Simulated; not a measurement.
Relaxation of a periodic cell of 25 atoms, Si$_{8}$AuO$_{16}$ (host SiO2, host structure P4_2/mnm, interstitial Au), to a largest force component of 0.03 eV/Å in at most 60 steps.

All numbers below come from DFT PBE, scalar-relativistic, plane waves, PAW. Settings: PAW set soft_1, cutoff 420 eV, k mesh 2x2x2, gaussian smearing 0.05 eV, spin collinear.

```xyz
25
Lattice="-4.1043 -4.1043 0.0000 4.1043 -4.1043 0.0000 0.0000 0.0000 5.2834" Properties=species:S:1:pos:R:3:forces:R:3
Si 0.000 -4.104 0.000 0.11 -1.29 1.24
Si 2.052 -2.052 1.321 1.15 0.01 -1.39
O 1.253 -2.851 0.000 0.39 -0.83 1.98
O 0.799 -0.799 1.321 0.93 0.30 -2.02
O -1.253 -5.357 0.000 0.27 -0.03 -0.04
O 3.305 -3.305 1.321 0.08 0.21 -0.08
Si 0.000 -4.104 2.642 -0.34 -5.42 -2.49
Si 2.052 -2.052 3.963 5.01 -0.71 2.61
O 1.253 -2.851 2.642 15.36 -9.04 -9.59
O 0.799 -0.799 3.963 15.56 21.40 13.53
O -1.253 -5.357 2.642 -0.04 0.21 0.20
O 3.305 -3.305 3.963 -0.21 -0.09 -0.07
Si 0.000 0.000 0.000 0.14 1.36 1.47
Si -2.052 -2.052 1.321 -1.26 0.14 -1.06
O -2.851 -2.851 0.000 -0.11 0.03 -0.03
O 0.799 -4.903 1.321 -0.05 -0.14 0.10
O -1.253 -1.253 0.000 -0.74 0.98 2.57
O -0.799 -3.305 1.321 -0.65 -0.39 -1.70
Si 0.000 0.000 2.642 0.85 7.04 -3.31
Si -2.052 -2.052 3.963 -8.15 0.43 3.18
O -2.851 -2.851 2.642 -0.11 -0.30 0.12
O 0.799 -4.903 3.963 0.27 -0.12 -0.22
O -1.253 -1.253 2.642 -29.57 17.81 -19.19
O -0.799 -3.305 3.963 -11.91 -24.46 13.47
Au -0.085 -2.004 3.326 13.01 -7.11 0.72
```

Q: Where does it end, and by what steps?

A: It converged. Limits of this set-up: coarse k mesh, a small cell, in which the defect meets its images. After 6 steps the energy has fallen by 23.208 eV; O23 moved furthest, 0.45 Å. The start is strongly strained (largest force component 30 eV/Å).

```csv
step,energy less start (eV),largest force component (eV/Å),accepted
0,0.0000,29.569,yes
1,-15.8553,10.807,yes
2,-21.2411,5.599,yes
3,-23.1494,0.716,yes
4,-23.2026,0.144,yes
5,-23.2083,0.030,yes
6,-23.2084,0.004,yes
```

```xyz
25
Lattice="-4.1043 -4.1043 0.0000 4.1043 -4.1043 0.0000 0.0000 0.0000 5.2834" Properties=species:S:1:pos:R:3
Si -0.081 -4.152 0.032
Si 2.099 -2.128 1.291
O 1.284 -2.975 0.048
O 0.921 -0.763 1.275
O -1.186 -5.513 0.017
O 3.459 -3.233 1.306
Si -0.121 -4.216 2.606
Si 2.162 -2.167 4.000
O 1.531 -3.148 2.466
O 1.095 -0.515 4.141
O -1.281 -5.430 2.647
O 3.376 -3.328 3.960
Si 0.074 0.052 0.032
Si -2.106 -1.973 1.291
O -2.925 -2.692 0.017
O 0.638 -4.972 1.306
O -1.291 -1.125 0.048
O -0.928 -3.338 1.275
Si 0.114 0.116 2.606
Si -2.169 -1.933 4.000
O -2.830 -2.775 2.647
O 0.721 -4.877 3.960
O -1.538 -0.952 2.466
O -1.101 -3.585 4.140
Au -0.003 -2.050 3.303
```

Whether the end is a true minimum wasn't checked by a vibrational analysis.

Run time: 44 s on 2 threads of Arm Neoverse V2 (shared host), peak memory 0.62 GiB.
